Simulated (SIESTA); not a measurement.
**MgSb under changes of volume**

One of the cells (26.881 Å³/atom); the others are scaled copies at fixed shape and fractional positions:

```
Sb Mg
1.0
     0.00000    2.99558    2.99558
     2.99558    0.00000    2.99558
     2.99558    2.99558    0.00000
Sb Mg
1 1
Direct
  0.50000 0.50000 0.50000
  0.00000 0.00000 0.00000
```

The cell comes from a database or a generator and needn't be the stable form of this composition.

- Program: SIESTA 5.4.2
- Functional: PBE
- Potentials or basis: PseudoDojo 0.4 standard (PBE files)
- Basis: DZP (energy shift 0.003 Ry; two zetas on semicore shells)
- Grid cutoff: 800 Ry
- Energy shift: 0.003 Ry
- k mesh: 8 × 8 × 8
- Occupations: fermi-dirac, width 0.05 eV
- Spin: no spin polarisation

```csv
volume (Å³/atom),energy over the lowest point (meV/atom),pressure (GPa)
24.773,25.78,4.3
25.300,?,?
25.827,5.67,1.9
26.881,0.00,-0.1
27.408,1.69,-0.9
27.935,5.89,-1.6
```

Task: What does the run at 25.300 Å³/atom give?

Result: Energy over the lowest point 13.76 meV/atom; pressure 3.0 GPa.

Worked out: A Birch-Murnaghan fit of order 3 (a polynomial in V^(-2/3)) to the other rows has its minimum at 26.83 Å³/atom with B0 = V·E''(V) = 45 GPa and B' = 4.8. It gives 13.70 meV/atom at 25.300 Å³/atom, against the run's 13.76, and -dE/dV = 3.0 GPa, against 3.0.

Energies are extrapolated to zero smearing.

Caveats: the basis of atomic orbitals isn't converged, which shifts pressures, moduli and gaps.

Timing: 6 timed runs behind this (PBE single point; inputs of 2 atoms) needed 21 to 24 s of wall time each (median 22 s), on one thread of Arm Neoverse V2. Launch command of the longest: `siesta MgSb.fdf > MgSb.out 2>&1`. The hosts were shared with other jobs, which can slow a run.
